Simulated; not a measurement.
# Cs2CdCl3: a trial structure relaxed

Where does this trial cell of Cs2CdCl3 go when cell and atoms are let free?

Program: an electronic-structure code. Level of theory: DFT PBE, scalar-relativistic, plane waves, PAW. These are calculated values, not measurements.

1 further run of the same task is left out (it didn't finish).

**1. Starting point**

Symmetry: P6/mmm, No. 191, hexagonal system. The conventional cell has a = 7.146 Å, b = 7.146 Å, c = 4.730 Å, α = 90.00°, β = 90.00°, γ = 120.00°. Around Cs (site symmetry -6m2) lie 6 Cl at 3.14 Å. Around Cd (site symmetry 6/mmm) lie 6 Cs at 4.13 Å and 12 Cl at 4.28 Å. 

Coordinates:

```
CELL_PARAMETERS angstrom
7.14573 0.00000 0.00000
-3.57286 6.18838 0.00000
0.00000 0.00000 4.72960
ATOMIC_POSITIONS crystal
Cs 0.66667 0.33333 0.00000
Cs 0.33333 0.66667 0.00000
Cd 0.00000 0.00000 0.00000
Cl 0.50000 0.00000 0.50000
Cl 0.00000 0.50000 0.50000
Cl 0.50000 0.50000 0.50000
```

The cell is invented: species swapped into a database cell of GdSi2Rh3 (P6/mmm, No. 191), with Cd on the Gd sites, Cs on the Si sites and Cl on the Rh sites. Its size is a rough estimate.

**2. A first look at the guess**

Input file input.yaml:

```yaml
crystal:
  lattice:
    - [7.1457259, 0.0, 0.0]
    - [-3.57286295, 6.18838016, 0.0]
    - [0.0, 0.0, 4.72960417]
  atoms:
    - { symbol: Cs, position: [0.66666667, 0.33333333, 0.0] }
    - { symbol: Cs, position: [0.33333333, 0.66666667, 0.0] }
    - { symbol: Cd, position: [0.0, 0.0, 0.0] }
    - { symbol: Cl, position: [0.5, 0.0, 0.5] }
    - { symbol: Cl, position: [0.0, 0.5, 0.5] }
    - { symbol: Cl, position: [0.5, 0.5, 0.5] }
basis:
  ecutwfc: 420
kpoints:
  mp_grid: { grid: [3, 3, 4] }
hamiltonian:
  xc: pbe
scf:
  occupations: { method: gaussian, width: 0.1 }
  lower_state_search: "off"
output:
  forces: true
  stress: true
  eigenvalues: true
```

Launch:

```console
$ dft run input.yaml --threads 1 --pin off --max-ram 2048MiB --backend cpu --events-out ev --progress --plain --runs-dir out
```

The log of the run, cut to the lines that bear on the results:

```text
Warning: RAYON_NUM_THREADS=1 ignored (pool sized by the plan → 1); use --threads N
[...]
Pseudopotentials: kind: paw
Pseudopotential: Cs, paw, valence charge 9, recommended cutoff 420 eV (normal), Cs.paw
Pseudopotential: Cd, paw, valence charge 20, recommended cutoff 420 eV (normal), Cd.paw
Pseudopotential: Cl, paw, valence charge 7, recommended cutoff 420 eV (normal), Cl.paw
Functional definition: PBE
[...]
Crystal: 6 atoms, lattice volume = 209.145 Å³
Basis set: ecut = 420 eV, 4113 PW (Γ), exchange–correlation on 96×96×64 points (8 copies of the dense FFT grid, shifted against one another)
Bands: 36, of which v1, the nominal top of the filled ones, is band 30 counted from 1 (29 counted from 0)
Symmetry: 24 space group operations
[...]
SCF converged after 11 iterations
Free energy (F): -22839.707791 eV
[...]
E sigma→0 (E₀):  -22839.673615 eV
Entropy (-TS):   -0.068353 eV (-11.392 meV/atom)
Fermi energy:    2.946029 eV
[...]
--- Forces (eV/Å), atoms counted from 1 ---
  atom   1  Cs     0.00000000     0.00000000     0.00000000
  atom   2  Cs     0.00000000    -0.00000000     0.00000000
  atom   3  Cd    -0.00000000     0.00000000     0.00000000
  atom   4  Cl     0.00000000    -0.00000000     0.00000000
  atom   5  Cl    -0.00000000     0.00000000     0.00000000
  atom   6  Cl     0.00000000     0.00000000     0.00000000
[...]
--- Stress (GPa, compression-positive) ---
        4.713183       0.000000       0.000000
        0.000000       4.713183       0.000000
        0.000000       0.000000       6.598872
  P = ⅓ Tr σ = 5.3417 GPa (53.417 kbar)
--- Band table (eV; the first three rows and the last of 9) ---
[...]
```

It took 6.3 s on 1 thread of Arm Neoverse V1, shared host; peak memory 0.44 GiB.

From the probe: pressure 5.3 GPa, largest force 0.00 eV/Å, gap on this mesh none (metal). A guess like this is first relaxed loosely on the coarse mesh.

**3. A loose first relaxation**

input.yaml: that of step 2 with these lines changed.

```diff
@@ -25 +25,6 @@
   eigenvalues: true
+relax:
+  adjacent_minimum: "off"
+  f_tol: 0.04
+  max_steps: 70
+  cell: { stress_tol: 0.4 }
```

Launch:

```console
$ dft run input.yaml --threads 1 --pin off --max-ram 2048MiB --backend cpu --events-out ev --progress --plain --runs-dir out
```

The log of the run:

```text
Warning: RAYON_NUM_THREADS=1 ignored (pool sized by the plan → 1); use --threads N
Engine: dft, aarch64-unknown-linux-gnu
[... 5 set-up lines as earlier in the session ...]
  parameter kappa = 0.804
  parameter beta = 0.06672455060314922
  exchange = pbe_x(kappa = kappa, mu = beta*pi^2/3)
  correlation = pbe_c(beta = beta)
Crystal: 6 atoms, lattice volume = 209.145 Å³
Basis set: ecut = 420 eV, 4113 PW (Γ), exchange–correlation on 96×96×64 points (8 copies of the dense FFT grid, shifted against one another)
Bands: 36, of which v1, the nominal top of the filled ones, is band 30 counted from 1 (29 counted from 0)
[... 1 set-up line as earlier in the session ...]
Space group: P6/mmm (ITA 191), of the structure as read, at distance tolerance 5.9e-5 Å
k-points: 9 of 36
Non-local potential: Cs, projectors of the file, l = 0: 3, l = 1: 2, l = 2: 2, l = 3: 2
Non-local potential: Cd, projectors of the file, l = 0: 3, l = 1: 2, l = 2: 2, l = 3: 1
Non-local potential: Cl, projectors of the file, l = 0: 2, l = 1: 2, l = 2: 2
PAW form: soft (Blöchl's): semilocal exchange-correlation on the pseudo side does not see the compensation charge
PAW one-centre angular grid: Cs, 194 points (default); XC on 64 Gauss nodes
PAW one-centre angular grid: Cd, 590 points (default); XC on 64 Gauss nodes
PAW one-centre angular grid: Cl, 110 points (default); XC on 64 Gauss nodes
Initial density: superposition of atomic densities (neutral atoms: chi_scale 0, normalization atom), corrected by the library's trained network
Initial wavefunctions: pseudopotential atomic-orbital guess
Functional: x = pbe(κ = 0.804, μ = 0.2195149727645171), c = pbe(β = 0.06672455060314922)
SCF iter   1: F=—  HF=-22839.829195 eV  |F-HF|=—  |Δ(HF+E_count)|=         —  Δρ=1.04e-2  dr2=7.42e-1  ethr=1.77e-3  ⟨swp⟩=8.4  Hψ=1515  notcnv=0
preconditioner: auto → LDOS  [metal: Δε(μ)=0.022 eV  Ē_g=10.461 eV  σ=0.100 eV  W_gap=0.13  n_scr=44 (ndim 8)  ℏωp=17.6 eV  f_vac=0.057  D(μ)=10.15/eV (n_scr^D=82)  β→1.0]
SCF iter   2: F=—  HF=-22840.068204 eV  |F-HF|=—  |Δ(HF+E_count)|=   2.39e-1  Δρ=1.48e-2  dr2=1.88e0  ethr=1.26e-3  ⟨swp⟩=3.3  Hψ=637  notcnv=0  defer=14  recentre
SCF iter   3: F=—  HF=-22839.709545 eV  |F-HF|=—  |Δ(HF+E_count)|=   3.59e-1  Δρ=2.02e-3  dr2=2.53e-2  ethr=1.26e-3  ⟨swp⟩=3.0  Hψ=654  notcnv=0  defer=1
SCF iter   4: F=—  HF=-22839.708614 eV  |F-HF|=—  |Δ(HF+E_count)|=   9.31e-4  Δρ=1.29e-3  dr2=1.43e-2  ethr=4.29e-5  ⟨swp⟩=1.2  Hψ=398  notcnv=0  defer=7
SCF iter   5: F=—  HF=-22839.707972 eV  |F-HF|=—  |Δ(HF+E_count)|=   6.42e-4  Δρ=8.89e-4  dr2=4.65e-3  ethr=2.43e-5  ⟨swp⟩=1.0  Hψ=310  notcnv=0  defer=7
SCF iter   6: F=—  HF=-22839.707826 eV  |F-HF|=—  |Δ(HF+E_count)|=   1.46e-4  Δρ=7.28e-4  dr2=3.12e-3  ethr=7.88e-6  ⟨swp⟩=1.3  Hψ=313  notcnv=0  defer=7
SCF iter   7: F=—  HF=-22839.707634 eV  |F-HF|=—  |Δ(HF+E_count)|=   1.92e-4  Δρ=1.58e-4  dr2=1.97e-4  ethr=5.29e-6  ⟨swp⟩=1.0  Hψ=310  notcnv=0  defer=7
SCF iter   8: F=—  HF=-22839.707617 eV  |F-HF|=—  |Δ(HF+E_count)|=   1.67e-5  Δρ=6.11e-5  dr2=2.55e-5  ethr=3.34e-7  ⟨swp⟩=2.0  Hψ=343  notcnv=0  defer=7
SCF iter   9: F=—  HF=-22839.707791 eV  |F-HF|=—  |Δ(HF+E_count)|=   1.74e-4  Δρ=1.49e-5  dr2=6.09e-7  ethr=4.32e-8  ⟨swp⟩=1.7  Hψ=321  notcnv=0  defer=7
SCF iter  10: F=—  HF=-22839.707791 eV  |F-HF|=—  |Δ(HF+E_count)|=   6.66e-8  Δρ=5.37e-6  dr2=2.38e-7  ethr=1.03e-9  ⟨swp⟩=2.0  Hψ=416  notcnv=0  defer=7
SCF iter  11: F=-22839.707791 eV  HF=-22839.707791 eV  |F-HF|=4.20e-8  |Δ(HF+E_count)|=   3.75e-9  Δρ=2.44e-6  dr2=5.17e-8  ethr=1.69e-10  ⟨swp⟩=9.7  Hψ=1189  notcnv=0
SCF 1 converged in 11 iterations: F = -22839.707791 eV  dr2 = 5.17e-8
relax step   1: F+E_penalty+E_count = -22839.70779121 eV  Δ(F+E_penalty+E_count) = +0.000e0 eV  max|allowed force component| = 3.180e-18 eV/Å  Δτ_max = 0.0000 Å  P = +5.342 GPa  Ω = 209.145 Å³  (11 SCF iters, dr2 threshold 1.00e-7 eV, accepted)
Crystal: 6 atoms, lattice volume = 233.123 Å³
Basis set: ecut = 420 eV, 4553 PW (Γ), exchange–correlation on 96×96×64 points (8 copies of the dense FFT grid, shifted against one another)
Initial density: handed on by an earlier stage of this run
Initial wavefunctions: those handed on with the density
iter 1 solved again at ethr=9.07e-5 eV; its pass at ethr=3.10e-3 eV (dr2=5.35e-2 eV) is discarded
SCF iter   1: F=—  HF=-22840.303617 eV  |F-HF|=—  |Δ(HF+E_count)|=         —  Δρ=2.76e-3  dr2=5.18e-2  ethr=9.07e-5  ⟨swp⟩=1.6  Hψ=1895  notcnv=0
preconditioner: auto → LDOS  [metal: Δε(μ)=0.050 eV  Ē_g=10.343 eV  σ=0.100 eV  W_gap=0.28  n_scr=44 (ndim 8)  ℏωp=16.7 eV  f_vac=0.096  D(μ)=14.53/eV (n_scr^D=148)  β→1.0]
SCF iter   2: F=—  HF=-22840.292630 eV  |F-HF|=—  |Δ(HF+E_count)|=   1.10e-2  Δρ=2.54e-3  dr2=3.36e-2  ethr=8.79e-5  ⟨swp⟩=2.1  Hψ=491  notcnv=0
SCF iter   3: F=—  HF=-22840.289686 eV  |F-HF|=—  |Δ(HF+E_count)|=   2.94e-3  Δρ=1.40e-3  dr2=6.16e-3  ethr=5.70e-5  ⟨swp⟩=2.0  Hψ=586  notcnv=0
SCF iter   4: F=—  HF=-22840.289011 eV  |F-HF|=—  |Δ(HF+E_count)|=   6.74e-4  Δρ=9.51e-4  dr2=4.14e-3  ethr=1.04e-5  ⟨swp⟩=2.0  Hψ=561  notcnv=0
SCF iter   5: F=—  HF=-22840.288555 eV  |F-HF|=—  |Δ(HF+E_count)|=   4.56e-4  Δρ=3.72e-4  dr2=5.02e-4  ethr=7.01e-6  ⟨swp⟩=1.0  Hψ=309  notcnv=0
SCF iter   6: F=—  HF=-22840.288682 eV  |F-HF|=—  |Δ(HF+E_count)|=   1.27e-4  Δρ=7.61e-5  dr2=2.30e-5  ethr=8.51e-7  ⟨swp⟩=2.0  Hψ=382  notcnv=0
SCF iter   7: F=—  HF=-22840.288684 eV  |F-HF|=—  |Δ(HF+E_count)|=   1.54e-6  Δρ=1.82e-5  dr2=1.91e-6  ethr=3.90e-8  ⟨swp⟩=2.0  Hψ=441  notcnv=0
SCF iter   8: F=-22840.288684 eV  HF=-22840.288684 eV  |F-HF|=1.52e-8  |Δ(HF+E_count)|=   5.30e-7  Δρ=3.09e-6  dr2=5.53e-8  ethr=1.02e-9  ⟨swp⟩=8.9  Hψ=1356  notcnv=0
SCF 2 converged in 8 iterations: F = -22840.288684 eV  dr2 = 5.53e-8
relax step   2: F+E_penalty+E_count = -22840.28868412 eV  Δ(F+E_penalty+E_count) = -5.809e-1 eV  max|allowed force component| = 1.638e-18 eV/Å  Δτ_max = 0.0000 Å  P = +2.499 GPa  Ω = 233.123 Å³  energy of the carried Pulay correction = -1.044e-3 eV  (8 SCF iters, dr2 threshold 6.00e-7 eV, accepted)
Crystal: 6 atoms, lattice volume = 261.050 Å³
Basis set: ecut = 420 eV, 5123 PW (Γ), exchange–correlation on 96×96×64 points (8 copies of the dense FFT grid, shifted against one another)
iter 1 solved again at ethr=1.25e-3 eV; its pass at ethr=3.10e-3 eV (dr2=7.40e-1 eV) is discarded
SCF iter   1: F=—  HF=-22840.643556 eV  |F-HF|=—  |Δ(HF+E_count)|=         —  Δρ=8.61e-3  dr2=7.40e-1  ethr=1.25e-3  ⟨swp⟩=1.0  Hψ=1913  notcnv=0
preconditioner: auto → LDOS  [metal: Δε(μ)=0.022 eV  Ē_g=10.347 eV  σ=0.100 eV  W_gap=0.13  n_scr=44 (ndim 8)  ℏωp=15.8 eV  f_vac=0.161  D(μ)=13.09/eV (n_scr^D=124)  β→1.0]
SCF iter   2: F=—  HF=-22840.591611 eV  |F-HF|=—  |Δ(HF+E_count)|=   5.19e-2  Δρ=3.35e-3  dr2=2.13e-2  ethr=1.25e-3  ⟨swp⟩=1.8  Hψ=340  notcnv=0
SCF iter   3: F=—  HF=-22840.592437 eV  |F-HF|=—  |Δ(HF+E_count)|=   8.27e-4  Δρ=3.02e-3  dr2=2.74e-2  ethr=3.61e-5  ⟨swp⟩=2.0  Hψ=681  notcnv=0  defer=2
SCF iter   4: F=—  HF=-22840.588301 eV  |F-HF|=—  |Δ(HF+E_count)|=   4.14e-3  Δρ=3.89e-4  dr2=4.79e-4  ethr=3.61e-5  ⟨swp⟩=2.2  Hψ=456  notcnv=0  defer=3
SCF iter   5: F=—  HF=-22840.588641 eV  |F-HF|=—  |Δ(HF+E_count)|=   3.40e-4  Δρ=2.70e-4  dr2=4.25e-4  ethr=8.12e-7  ⟨swp⟩=2.0  Hψ=569  notcnv=0  defer=2
SCF iter   6: F=—  HF=-22840.588593 eV  |F-HF|=—  |Δ(HF+E_count)|=   4.83e-5  Δρ=6.33e-5  dr2=2.75e-5  ethr=7.20e-7  ⟨swp⟩=2.0  Hψ=456  notcnv=0  defer=3
SCF iter   7: F=—  HF=-22840.588594 eV  |F-HF|=—  |Δ(HF+E_count)|=   1.41e-6  Δρ=1.57e-5  dr2=1.01e-6  ethr=4.66e-8  ⟨swp⟩=2.0  Hψ=343  notcnv=0  defer=3
SCF iter   8: F=-22840.588595 eV  HF=-22840.588595 eV  |F-HF|=3.69e-8  |Δ(HF+E_count)|=   5.96e-7  Δρ=4.19e-6  dr2=1.54e-7  ethr=1.02e-9  ⟨swp⟩=9.2  Hψ=1499  notcnv=0
SCF 3 converged in 8 iterations: F = -22840.588595 eV  dr2 = 1.54e-7
relax step   3: F+E_penalty+E_count = -22840.58859455 eV  Δ(F+E_penalty+E_count) = -2.999e-1 eV  max|allowed force component| = 2.289e-18 eV/Å  Δτ_max = 0.0000 Å  P = +0.893 GPa  Ω = 261.050 Å³  energy of the carried Pulay correction = -2.112e-3 eV  (8 SCF iters, dr2 threshold 6.00e-7 eV, accepted)
[... 12 lines left out ...]
relax step   4: F+E_penalty+E_count = -22840.72375086 eV  Δ(F+E_penalty+E_count) = -1.352e-1 eV  max|allowed force component| = 1.156e-18 eV/Å  Δτ_max = 0.0000 Å  P = +0.215 GPa  Ω = 283.009 Å³  energy of the carried Pulay correction = -2.856e-3 eV  (7 SCF iters, dr2 threshold 6.00e-7 eV, accepted)
[... 13 lines left out ...]
relax step   5: F+E_penalty+E_count = -22840.78732206 eV  Δ(F+E_penalty+E_count) = -6.357e-2 eV  max|allowed force component| = 1.132e-18 eV/Å  Δτ_max = 0.0000 Å  P = +0.072 GPa  Ω = 291.901 Å³  energy of the carried Pulay correction = -3.120e-3 eV  (8 SCF iters, dr2 threshold 6.00e-7 eV, accepted)
[... 12 lines left out ...]
relax step   6: F+E_penalty+E_count = -22840.83112140 eV  Δ(F+E_penalty+E_count) = -4.380e-2 eV  max|allowed force component| = 1.132e-18 eV/Å  Δτ_max = 0.0000 Å  P = +0.355 GPa  Ω = 291.901 Å³  stress off target by 5.48e-1 GPa  SCF on the basis re-selected at this cell (its energy is not comparable with the rows above)  (7 SCF iters)
[... 13 lines left out ...]
relax step   7: F+E_penalty+E_count = -22840.88683723 eV  Δ(F+E_penalty+E_count) = -5.572e-2 eV  max|allowed force component| = 3.132e-19 eV/Å  Δτ_max = 0.0000 Å  P = -0.046 GPa  Ω = 313.506 Å³  energy of the carried Pulay correction = -8.876e-4 eV  (7 SCF iters, dr2 threshold 6.00e-7 eV, accepted)
[... 14 lines left out ...]
relax step   8: F+E_penalty+E_count = -22840.91678317 eV  Δ(F+E_penalty+E_count) = -2.995e-2 eV  max|allowed force component| = 1.807e-19 eV/Å  Δτ_max = 0.0000 Å  P = -0.117 GPa  Ω = 322.393 Å³  energy of the carried Pulay correction = -1.357e-3 eV  (9 SCF iters, accepted)
[... 14 lines left out ...]
relax step   9: F+E_penalty+E_count = -22840.92670562 eV  Δ(F+E_penalty+E_count) = -9.922e-3 eV  max|allowed force component| = 3.132e-19 eV/Å  Δτ_max = 0.0000 Å  P = -0.072 GPa  Ω = 321.780 Å³  energy of the carried Pulay correction = -1.325e-3 eV  (9 SCF iters, accepted)
Basis set: ecut = 420 eV, 6267 PW (Γ), exchange–correlation on 128×128×60 points (8 copies of the dense FFT grid, shifted against one another)
iter 1 solved again at ethr=1.18e-7 eV; its pass at ethr=3.10e-3 eV (dr2=6.97e-5 eV) is discarded
SCF iter   1: F=—  HF=-22840.928515 eV  |F-HF|=—  |Δ(HF+E_count)|=         —  Δρ=1.18e-4  dr2=4.93e-6  ethr=1.18e-7  ⟨swp⟩=3.3  Hψ=2401  notcnv=0
preconditioner: auto → LDOS  [metal: Δε(μ)=0.038 eV  Ē_g=10.214 eV  σ=0.100 eV  W_gap=0.21  n_scr=44 (ndim 8)  ℏωp=14.2 eV  f_vac=0.277  D(μ)=15.68/eV (n_scr^D=142)  β→1.0]
SCF iter   2: F=—  HF=-22840.929189 eV  |F-HF|=—  |Δ(HF+E_count)|=   6.74e-4  Δρ=1.77e-5  dr2=8.22e-7  ethr=8.35e-9  ⟨swp⟩=2.0  Hψ=585  notcnv=0
SCF iter   3: F=—  HF=-22840.929189 eV  |F-HF|=—  |Δ(HF+E_count)|=   5.20e-8  Δρ=1.52e-5  dr2=6.70e-7  ethr=1.39e-9  ⟨swp⟩=2.0  Hψ=574  notcnv=0
SCF iter   4: F=—  HF=-22840.929189 eV  |F-HF|=—  |Δ(HF+E_count)|=   1.17e-7  Δρ=5.90e-6  dr2=1.02e-7  ethr=1.14e-9  ⟨swp⟩=2.0  Hψ=369  notcnv=0
SCF iter   5: F=—  HF=-22840.929189 eV  |F-HF|=—  |Δ(HF+E_count)|=   2.15e-8  Δρ=1.37e-6  dr2=7.06e-9  ethr=1.72e-10  ⟨swp⟩=2.0  Hψ=369  notcnv=0
SCF iter   6: F=-22840.929189 eV  HF=-22840.929189 eV  |F-HF|=2.07e-10  |Δ(HF+E_count)|=   1.30e-9  Δρ=2.90e-7  dr2=3.49e-10  ethr=6.51e-12  ⟨swp⟩=7.3  Hψ=1211  notcnv=0
SCF 10 converged in 6 iterations: F = -22840.929189 eV  dr2 = 3.49e-10
relax step  10: F+E_penalty+E_count = -22840.92918891 eV  Δ(F+E_penalty+E_count) = -2.483e-3 eV  max|allowed force component| = 3.554e-19 eV/Å  Δτ_max = 0.0000 Å  P = -0.061 GPa  Ω = 321.780 Å³  stress off target by 1.10e-1 GPa  SCF on the basis re-selected at this cell (its energy is not comparable with the rows above)  (6 SCF iters)
basis re-selected at this cell: Δ(F+E_penalty+E_count) = -2.483e-3 eV, ΔP = +0.012 GPa vs the last step (what re-selecting the basis moved, of the pressure what is left beyond the Pulay correction that the steps carried, after the strain that the cell walked since its last selection, with what the two solves' SCF thresholds leave and, on support functions, any second-order correction that the steps lacked; it is no measure of the basis error at this ecutwfc). The dense FFT grid was sized anew with the basis: this SCF ran on 64×64×30 points, the steps before it on 60×60×36, so part of this shift can come from that change (see relax.cell in the input reference). This SCF's stress stands 1.10e-1 GPa from its target on what of the cell is left free (relax.cell.stress_tol is 4.00e-1 GPa) and its largest allowed force component is 3.55e-19 eV/Å (relax.f_tol is 4.00e-2 eV/Å): within both
SCF converged after 6 iterations
Free energy (F): -22840.929189 eV
Harris-Foulkes:  -22840.929189 eV  (|F-HF|=2.07e-10)
Internal energy: -22840.850797 eV  (E = F + TS)
E sigma→0 (E₀):  -22840.889993 eV
Entropy (-TS):   -0.078392 eV (-13.065 meV/atom)
Fermi energy:    -0.444719 eV
--- Per-component energies (eV) ---
  E_band       = -892.103473
  E_kinetic    = 1272.047956
  E_local      = -6540.884182  (includes V_loc(G=0)·N_el)
  E_nonlocal   = 178.471625
  E_hartree    = 2804.842490
  E_xc         = -844.747573
  E_vxc        = -837.350464  (∫ρ·V_xc dr)
  E_paw        = -16195.189292  (= ΣΔE_a)
  E_vpaw       = -574.073692  (= ΣTr[D̂ρ^β])
  E_aug_tail   = 0.000281  (compensation charges beyond the density's cutoff)
  E_ewald      = -3515.392102
  E_smearing   = -0.078392  (= −TS)
  E_closure    = 0.000000  (closes the sum)
  Σ components = -22840.929189   (vs F -22840.929189, Δ=0.00e0)
--- Forces (eV/Å), atoms counted from 1 ---
  atom   1  Cs     0.00000000     0.00000000     0.00000000
  atom   2  Cs     0.00000000    -0.00000000    -0.00000000
  atom   3  Cd     0.00000000     0.00000000     0.00000000
  atom   4  Cl    -0.00000000     0.00000000    -0.00000000
  atom   5  Cl    -0.00000000     0.00000000     0.00000000
  atom   6  Cl     0.00000000    -0.00000000    -0.00000000
  max |Σ_I F_I| component: 6.51e-19 eV/Å
--- Stress (GPa, compression-positive) ---
       -0.035869       0.000000       0.000000
        0.000000      -0.035869       0.000000
        0.000000       0.000000      -0.109886
  P = ⅓ Tr σ = -0.0605 GPa (-0.605 kbar)
--- Band table (eV; the first three rows and the last of 9) ---
  k-point 0: bands = ["-101.5577", "-62.6231", "-62.6231", "-62.6212", "-19.2376", "-19.2243", "-12.5166", "-12.5166", "-12.4827", "-7.4422", "-7.4076", "-7.4076", "-7.3976", "-7.3976", "-6.1583", "-6.1583", "-6.0047", "-6.0047", "-5.9089", "-5.8398", "-1.2556", "-1.2358", "-0.8072", "-0.8072", "-0.6624", "-0.6624", "-0.5457", "-0.5175", "-0.5175", "-0.4040", "3.9388", "3.9388", "5.3687", "5.7881", "6.6082", "6.9277"]
  k-point 1: bands = ["-101.5577", "-62.6231", "-62.6231", "-62.6212", "-19.2177", "-19.2076", "-12.5058", "-12.4863", "-12.4863", "-7.4134", "-7.4068", "-7.4068", "-7.4067", "-7.4067", "-6.1801", "-6.0901", "-6.0901", "-6.0894", "-6.0894", "-6.0266", "-1.0106", "-0.8318", "-0.8318", "-0.8245", "-0.7199", "-0.7199", "-0.7039", "-0.6356", "-0.6356", "-0.5084", "4.1698", "4.1698", "4.3268", "6.1785", "6.9505", "7.0442"]
  k-point 2: bands = ["-101.5577", "-62.6231", "-62.6231", "-62.6212", "-19.1975", "-19.1908", "-12.5300", "-12.4554", "-12.4554", "-7.4159", "-7.4159", "-7.4058", "-7.4058", "-7.3846", "-6.4738", "-6.1754", "-6.1754", "-6.1330", "-6.0181", "-6.0181", "-1.1900", "-0.9960", "-0.9960", "-0.7628", "-0.7628", "-0.6082", "-0.6082", "-0.4702", "-0.4638", "-0.3685", "2.8764", "4.4494", "4.4494", "6.8605", "6.8605", "7.2875"]
  k-point 8: bands = ["-101.5577", "-62.6231", "-62.6231", "-62.6212", "-19.1942", "-19.1942", "-12.4932", "-12.4932", "-12.4555", "-7.4158", "-7.4158", "-7.4057", "-7.4057", "-7.3847", "-6.3078", "-6.3078", "-6.1836", "-6.0989", "-6.0989", "-6.0098", "-0.9570", "-0.9570", "-0.8929", "-0.7699", "-0.7404", "-0.7340", "-0.7340", "-0.5384", "-0.5384", "-0.4217", "2.9790", "4.5848", "4.5848", "6.8581", "6.8859", "6.8859"]
--- Relaxed structure (8 steps of the walk, 8 accepted, 2 SCFs on fresh bases) ---
  F+E_penalty+E_count = -22840.92918891 eV   max|allowed force component| = 3.554e-19 eV/Å   (the final SCF, on the basis selected at the relaxed cell)
  cell:  # Å, volume = 321.7800 Å³
    - [9.158640237278913, 2.6276153488476708e-33, 0.0]
    - [-4.5793201186394565, 7.931615109605876, 0.0]
    - [0.0, 0.0, 4.429618875302897]
  atoms:
    - { symbol: Cs, position: [0.6666666666666665, 0.3333333333333333, 0.0] }
    - { symbol: Cs, position: [0.3333333333333333, 0.6666666666666666, 0.0] }
    - { symbol: Cd, position: [5.774774158556723e-35, 5.159936876460219e-36, 0.0] }
    - { symbol: Cl, position: [0.49999999999999994, -5.951487402534999e-35, 0.5] }
    - { symbol: Cl, position: [0.0, 0.49999999999999994, 0.5] }
    - { symbol: Cl, position: [0.49999999999999994, 0.49999999999999994, 0.5] }
```

Run time: 76 s. Hardware: 1 thread of Arm Neoverse V1, shared host; peak memory 0.54 GiB.

The steps of the relaxation:

| step | energy from step 1 (eV/cell) | largest force component (eV/Å) | pressure (GPa) | volume (Å³) |
| --- | --- | --- | --- | --- |
| 1 | 0.0000 | 0.0000 | 5.34 | 209.15 |
| 2 | -0.5809 | 0.0000 | 2.50 | 233.12 |
| 3 | -0.8808 | 0.0000 | 0.89 | 261.05 |
| 4 | -1.0160 | 0.0000 | 0.21 | 283.01 |
| 5 | -1.0795 | 0.0000 | 0.07 | 291.90 |
| 6 | -1.1233 | 0.0000 | 0.35 | 291.90 |
| 7 | -1.1790 | 0.0000 | -0.05 | 313.51 |
| 8 | -1.2090 | 0.0000 | -0.12 | 322.39 |
| 9 | -1.2189 | 0.0000 | -0.07 | 321.78 |
| 10 | -1.2214 | 0.0000 | -0.06 | 321.78 |

Step 1 is the start. Steps 6, 10 each repeat the geometry before them on a plane-wave basis chosen anew, so the energy can jump there without any move.

|  | before | after | change |
| --- | --- | --- | --- |
| a (Å) | 7.146 | 9.159 | +28.2 % |
| b (Å) | 7.146 | 9.159 | +28.2 % |
| c (Å) | 4.730 | 4.430 | -6.3 % |
| volume (Å³/atom) | 34.86 | 53.63 | +53.9 % |
| shortest distance (Å) | 3.138 | 3.449 | +9.9 % |
| space group (0.01 Å) | P6/mmm | P6/mmm | same |

Forces and stress were held to the start's 24 operations: a distortion of lower symmetry was not tested.

[end of part 1 of 2]
